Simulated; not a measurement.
# C2H7BSe: a spread of methods and bases

Aim: run C2H7BSe under a spread of inputs, and see what each costs and gives.

Computed with an electronic-structure code, Gaussian basis. Level: the settings change from run to run.

## Step 1: The molecule

The geometry comes from an earlier relaxation with PBE0-D4 in a triple-zeta def2 set; it is a stationary point, not always the lowest conformer.

SMILES `CBC[SeH]`, 11 atoms, charge 0, spin multiplicity 1.

Atoms are counted from 1 here; the program's logs count them from 0.

Bond lengths: C1–B2 1.572 Å, C1–H5 1.094 Å, C1–H6 1.099 Å, C1–H7 1.092 Å, B2–C3 1.553 Å, B2–H8 1.201 Å, C3–Se4 1.992 Å, C3–H9 1.089 Å, C3–H10 1.086 Å, Se4–H11 1.467 Å. Angles: B2–C1–H5 114.3°, B2–C1–H6 107.5°, B2–C1–H7 113.1°, H5–C1–H6 106.8°, H5–C1–H7 108.5°, H6–C1–H7 106.2°, C1–B2–C3 121.9°, C1–B2–H8 120.5°, C3–B2–H8 117.1°, B2–C3–Se4 82.0°, B2–C3–H9 119.5°, B2–C3–H10 122.3°, Se4–C3–H9 105.7°, Se4–C3–H10 108.5°, H9–C3–H10 111.7°, C3–Se4–H11 95.3°.

## Step 2: PBE0/def2-TZVPP

Options: atoms shaken by 0.08 Å, the search for lower states set to light.

Contents of in.yaml:

```yaml
crystal:
  periodic: [false, false, false]
  atoms:
    - {symbol: C, position_ang: [-0.099321, 1.332332, -0.714478]}
    - {symbol: B, position_ang: [0.545288, 0.074258, 0.010153]}
    - {symbol: C, position_ang: [-0.394785, -0.646441, 1.044227]}
    - {symbol: Se, position_ang: [-0.699631, -1.945228, -0.557606]}
    - {symbol: H, position_ang: [-1.304724, 1.496684, -0.694714]}
    - {symbol: H, position_ang: [0.358168, 2.292323, -0.284223]}
    - {symbol: H, position_ang: [0.224595, 1.446886, -1.690285]}
    - {symbol: H, position_ang: [1.605316, -0.057167, -0.166550]}
    - {symbol: H, position_ang: [-1.352324, -0.232561, 1.515181]}
    - {symbol: H, position_ang: [0.201953, -1.349468, 1.824872]}
    - {symbol: H, position_ang: [0.378774, -2.663984, -0.381390]}
basis:
  gaussian: {orbitals: def2-TZVPP}
hamiltonian: {xc: {name: PBE0}}
scf: {lower_state_search: light}
output: {forces: true}
```

Command:

```console
> dft run in.yaml --threads 4 --pin off --events-out ev --progress --plain --max-ram 10444MiB
```

The program printed, shortened:

```text
Functional definition: PBE0
  name "PBE0"
  cite "Adamo & Barone, J. Chem. Phys. 110, 6158 (1999) doi:10.1063/1.478522"
  cite "Perdew, Burke & Ernzerhof, Phys. Rev. Lett. 77, 3865 (1996) doi:10.1103/PhysRevLett.77.3865"
  parent pbe
[...]
1354 factors; their error is unknown
[...]
mean field -68202.37771656 eV, -2506.3911518517 hartree, gradient 2.2e-5 eV, S^2 0.000000; 0 other end points of the search recorded, 0 dependent functions left out
[...]
reference -68202.37774894 eV, -2506.3911530414 hartree; 29, 29 occupied and 210, 210 virtual orbitals, 1354 factors
Total energy: -68202.37774894 eV, -2506.3911530414 hartree
Atom 0 at    -0.099321     1.332332    -0.714478 Å, force    -2.265929     1.538254     2.064512 eV/Å
Atom 1 at     0.545288     0.074258     0.010153 Å, force    -5.169286     1.642475     0.495320 eV/Å
Atom 2 at    -0.394785    -0.646441     1.044227 Å, force     1.850690    -2.226475     1.929765 eV/Å
Atom 3 at    -0.699631    -1.945228    -0.557606 Å, force    -4.448565     3.756047    -0.171855 eV/Å
Atom 4 at    -1.304724     1.496684    -0.694714 Å, force     2.904722    -0.545221     0.072174 eV/Å
Atom 5 at     0.358168     2.292323    -0.284223 Å, force    -0.656758    -1.175138     0.029728 eV/Å
Atom 6 at     0.224595     1.446886    -1.690285 Å, force     0.424475    -0.061521    -2.395757 eV/Å
Atom 7 at     1.605316    -0.057167    -0.166550 Å, force     3.436538    -1.042838    -0.204313 eV/Å
Atom 8 at    -1.352324    -0.232561     1.515181 Å, force     1.333828    -0.726871    -1.178120 eV/Å
Atom 9 at     0.201953    -1.349468     1.824872 Å, force    -1.715224     1.651589    -1.601606 eV/Å
Atom 10 at     0.378774    -2.663984    -0.381390 Å, force     4.305508    -2.810302     0.960150 eV/Å
Dipole moment:     0.016151    -0.168255     0.160018 e Å
```

Wall time 3.6 s (4 threads of Arm Neoverse V2, shared host); peak memory 0.66 GiB.

Largest force 5.825 eV/Å, dipole 1.12 D.

## Step 3: PBE-QIDH/cc-pVTZ

Set apart from the defaults: multiplicity 3, atoms shaken by 0.03 Å, density fitting with def2-universal-jkfit.

Contents of in.yaml:

```yaml
crystal:
  periodic: [false, false, false]
  atoms:
    - {symbol: C, position_ang: [-0.093371, 1.408540, -0.697163]}
    - {symbol: B, position_ang: [0.563833, 0.097077, -0.072921]}
    - {symbol: C, position_ang: [-0.240530, -0.621976, 1.147340]}
    - {symbol: Se, position_ang: [-0.736723, -1.799780, -0.442464]}
    - {symbol: H, position_ang: [-1.205327, 1.497004, -0.710526]}
    - {symbol: H, position_ang: [0.303955, 2.220532, -0.204887]}
    - {symbol: H, position_ang: [0.170245, 1.444335, -1.736104]}
    - {symbol: H, position_ang: [1.702757, -0.219027, -0.204591]}
    - {symbol: H, position_ang: [-1.172984, -0.258962, 1.381152]}
    - {symbol: H, position_ang: [0.244184, -1.247520, 1.885107]}
    - {symbol: H, position_ang: [0.463281, -2.640804, -0.317372]}
basis:
  gaussian: {orbitals: cc-pVTZ, fitting: {mean_field: def2-universal-jkfit}}
magnetization: {spin_polarized: true, initial_magnetization: 2}
hamiltonian: {xc: {name: PBE-QIDH}}
output: {forces: true}
```

Same command.

The program printed, shortened:

```text
Functional definition: PBE-QIDH
  name "PBE-QIDH"
  cite "Brémond, Sancho-García, Pérez-Jiménez & Adamo, J. Chem. Phys. 141, 031101 (2014) doi:10.1063/1.4890314"
  cite "Perdew, Burke & Ernzerhof, Phys. Rev. Lett. 77, 3865 (1996) doi:10.1103/PhysRevLett.77.3865"
[...]
617 factors; integrals over basis functions are off by at most 1.1e0 eV
[...]
mean field -68183.25594294 eV, -2505.6884396322 hartree, gradient 6.2e-6 eV, S^2 2.021918; 6 other end points of the search recorded, 0 dependent functions left out
12 core orbitals not correlated: weight in the atoms' cores, before any rotation towards them, 1.000 or more for the frozen orbitals, at most 0.000 for the correlated occupied ones
reference -68183.25595565 eV, -2505.6884400994 hartree; 18, 16 occupied and 201, 203 virtual orbitals, 617 factors
second order -20.92141812 eV of doubles, -0.00000000 eV of singles
[...]
Atom 1 at     0.563833     0.097077    -0.072921 Å, force    -0.586701     1.557879     2.706506 eV/Å
Atom 2 at    -0.240530    -0.621976     1.147340 Å, force     3.250825    -0.259452    -0.749707 eV/Å
Atom 3 at    -0.736723    -1.799780    -0.442464 Å, force    -2.739945    -1.808884    -2.585941 eV/Å
Atom 4 at    -1.205327     1.497004    -0.710526 Å, force     0.876677    -0.327005     0.515045 eV/Å
Atom 5 at     0.303955     2.220532    -0.204887 Å, force     0.971662     1.966603     1.045023 eV/Å
Atom 6 at     0.170245     1.444335    -1.736104 Å, force     0.419736     0.427212    -0.627540 eV/Å
Atom 7 at     1.702757    -0.219027    -0.204591 Å, force    -0.061639    -0.064546    -0.455700 eV/Å
Atom 8 at    -1.172984    -0.258962     1.381152 Å, force    -1.876866     1.009191     0.568207 eV/Å
Atom 9 at     0.244184    -1.247520     1.885107 Å, force     0.357494     0.231332     0.004418 eV/Å
Atom 10 at     0.463281    -2.640804    -0.317372 Å, force     0.911168     0.135803     0.900649 eV/Å
Dipole moment:    -0.041046    -0.078195     0.095766 e Å
```

Wall time 27 s (4 threads of Arm Neoverse V2, shared host); peak memory 1 GiB.

Largest force 4.179 eV/Å, dipole 0.63 D, ⟨S²⟩ 2.022.

## Step 4: BLYP/def2-TZVPD

This run has coordinates scaled by 1.25, D3(BJ) with three-body dispersion.

Contents of in.yaml:

```yaml
crystal:
  periodic: [false, false, false]
  atoms:
    - {symbol: C, position_ang: [-0.093733, 1.741339, -0.905637]}
    - {symbol: B, position_ang: [0.660364, 0.164962, -0.005672]}
    - {symbol: C, position_ang: [-0.318486, -0.802032, 1.363106]}
    - {symbol: Se, position_ang: [-0.886122, -2.268859, -0.567609]}
    - {symbol: H, position_ang: [-1.453643, 1.847335, -0.807917]}
    - {symbol: H, position_ang: [0.435261, 2.854111, -0.299510]}
    - {symbol: H, position_ang: [0.253448, 1.824208, -2.223355]}
    - {symbol: H, position_ang: [2.089461, -0.233582, -0.236640]}
    - {symbol: H, position_ang: [-1.504553, -0.308539, 1.812740]}
    - {symbol: H, position_ang: [0.303366, -1.553221, 2.306608]}
    - {symbol: H, position_ang: [0.596389, -3.337093, -0.410363]}
basis:
  gaussian: {orbitals: def2-TZVPD}
hamiltonian: {xc: {name: BLYP}, dispersion: d3bjatm}
```

The command is unchanged.

The program printed:

```text
Functional definition: BLYP
  name "BLYP"
  cite "Becke, Phys. Rev. A 38, 3098 (1988) doi:10.1103/PhysRevA.38.3098"
  cite "Lee, Yang & Parr, Phys. Rev. B 37, 785 (1988) doi:10.1103/PhysRevB.37.785"
  parameter beta = 0.0042
  parameter a = 0.04918
  parameter b = 0.132
  parameter c = 0.2533
  parameter d = 0.349
  exchange = b88_x(beta = beta)
  correlation = lyp_c(a = a, b = b, c = c, d = d)
1293 factors; their error is unknown
mean field evaluation 1: about -68193.3735 eV, gradient 7.1e1 eV
mean field evaluation 2: about -68092.4321 eV, gradient 1.5e2 eV
mean field evaluation 4: about -68205.1938 eV, gradient 1.9e1 eV
mean field evaluation 8: about -68206.6560 eV, gradient 1.3e0 eV
mean field evaluation 16: about -68206.6276 eV, gradient 3.1e-4 eV
mean field -68206.62757735 eV, -2506.5473313548 hartree, gradient 1.5e-5 eV, S^2 0.000000; 0 other end points of the search recorded, 0 dependent functions left out
reference -68206.62803340 eV, -2506.5473481146 hartree; 29, 29 occupied and 202, 202 virtual orbitals, 1293 factors
Total energy: -68207.14596174 eV, -2506.5663816298 hartree
```

Wall time 2.5 s (4 threads of Arm Neoverse V2, shared host).

## Step 5: LC-wPBE/aug-cc-pVDZ

Contents of in.yaml:

```yaml
crystal:
  periodic: [false, false, false]
  atoms:
    - {symbol: C, position_ang: [-0.074986, 1.393071, -0.724510]}
    - {symbol: B, position_ang: [0.528292, 0.131969, -0.004537]}
    - {symbol: C, position_ang: [-0.254789, -0.641626, 1.090484]}
    - {symbol: Se, position_ang: [-0.708898, -1.815088, -0.454087]}
    - {symbol: H, position_ang: [-1.162915, 1.477868, -0.646334]}
    - {symbol: H, position_ang: [0.348209, 2.283289, -0.239608]}
    - {symbol: H, position_ang: [0.202758, 1.459366, -1.778684]}
    - {symbol: H, position_ang: [1.671569, -0.186866, -0.189312]}
    - {symbol: H, position_ang: [-1.203642, -0.246831, 1.450192]}
    - {symbol: H, position_ang: [0.242693, -1.242577, 1.845286]}
    - {symbol: H, position_ang: [0.477111, -2.669674, -0.328290]}
basis:
  gaussian: {orbitals: aug-cc-pVDZ}
hamiltonian: {xc: {name: LC-wPBE}}
output: {forces: true}
```

Launched as before.

The program printed, shortened:

```text
Functional definition: LC-wPBE
  name "LC-wPBE"
  cite "Vydrov & Scuseria, J. Chem. Phys. 125, 234109 (2006) doi:10.1063/1.2409292"
  cite "Heyd & Scuseria, J. Chem. Phys. 120, 7274 (2004) doi:10.1063/1.1668634"
  cite "Ernzerhof & Perdew, J. Chem. Phys. 109, 3313 (1998) doi:10.1063/1.476928"
  cite "Perdew, Burke & Ernzerhof, Phys. Rev. Lett. 77, 3865 (1996) doi:10.1103/PhysRevLett.77.3865"
  parent pbe
[...]
1562 factors; their error is unknown
852 factors; integrals over basis functions are off by at most 1.3e-5 eV
[...]
mean field -68202.81116432 eV, -2506.4070807630 hartree, gradient 3.5e-5 eV, S^2 0.000000; 0 other end points of the search recorded, 0 dependent functions left out
[...]
reference -68202.81116433 eV, -2506.4070807634 hartree; 29, 29 occupied and 139, 139 virtual orbitals, 1562 factors
Total energy: -68202.81116433 eV, -2506.4070807634 hartree
[...]
Atom 1 at     0.528292     0.131969    -0.004537 Å, force    -0.096171     0.055165     0.056489 eV/Å
Atom 2 at    -0.254789    -0.641626     1.090484 Å, force    -0.072987    -0.167298    -0.330982 eV/Å
Atom 3 at    -0.708898    -1.815088    -0.454087 Å, force     0.132769     0.058288     0.167580 eV/Å
Atom 4 at    -1.162915     1.477868    -0.646334 Å, force    -0.136696    -0.004804     0.016787 eV/Å
Atom 5 at     0.348209     2.283289    -0.239608 Å, force     0.048223     0.077224     0.056646 eV/Å
Atom 6 at     0.202758     1.459366    -1.778684 Å, force     0.044966    -0.002215    -0.135910 eV/Å
Atom 7 at     1.671569    -0.186866    -0.189312 Å, force     0.162193    -0.038845    -0.033442 eV/Å
Atom 8 at    -1.203642    -0.246831     1.450192 Å, force    -0.130339     0.093644     0.062342 eV/Å
Atom 9 at     0.242693    -1.242577     1.845286 Å, force     0.113100    -0.082379     0.125159 eV/Å
Atom 10 at     0.477111    -2.669674    -0.328290 Å, force    -0.086337     0.044079    -0.012731 eV/Å
Dipole moment:    -0.051673    -0.165634     0.170980 e Å
```

Run time: 2.8 s. Hardware: 4 threads of Arm Neoverse V2, shared host.

Largest force 0.378 eV/Å, dipole 1.17 D.

(Part 1 of 2 ends here.)
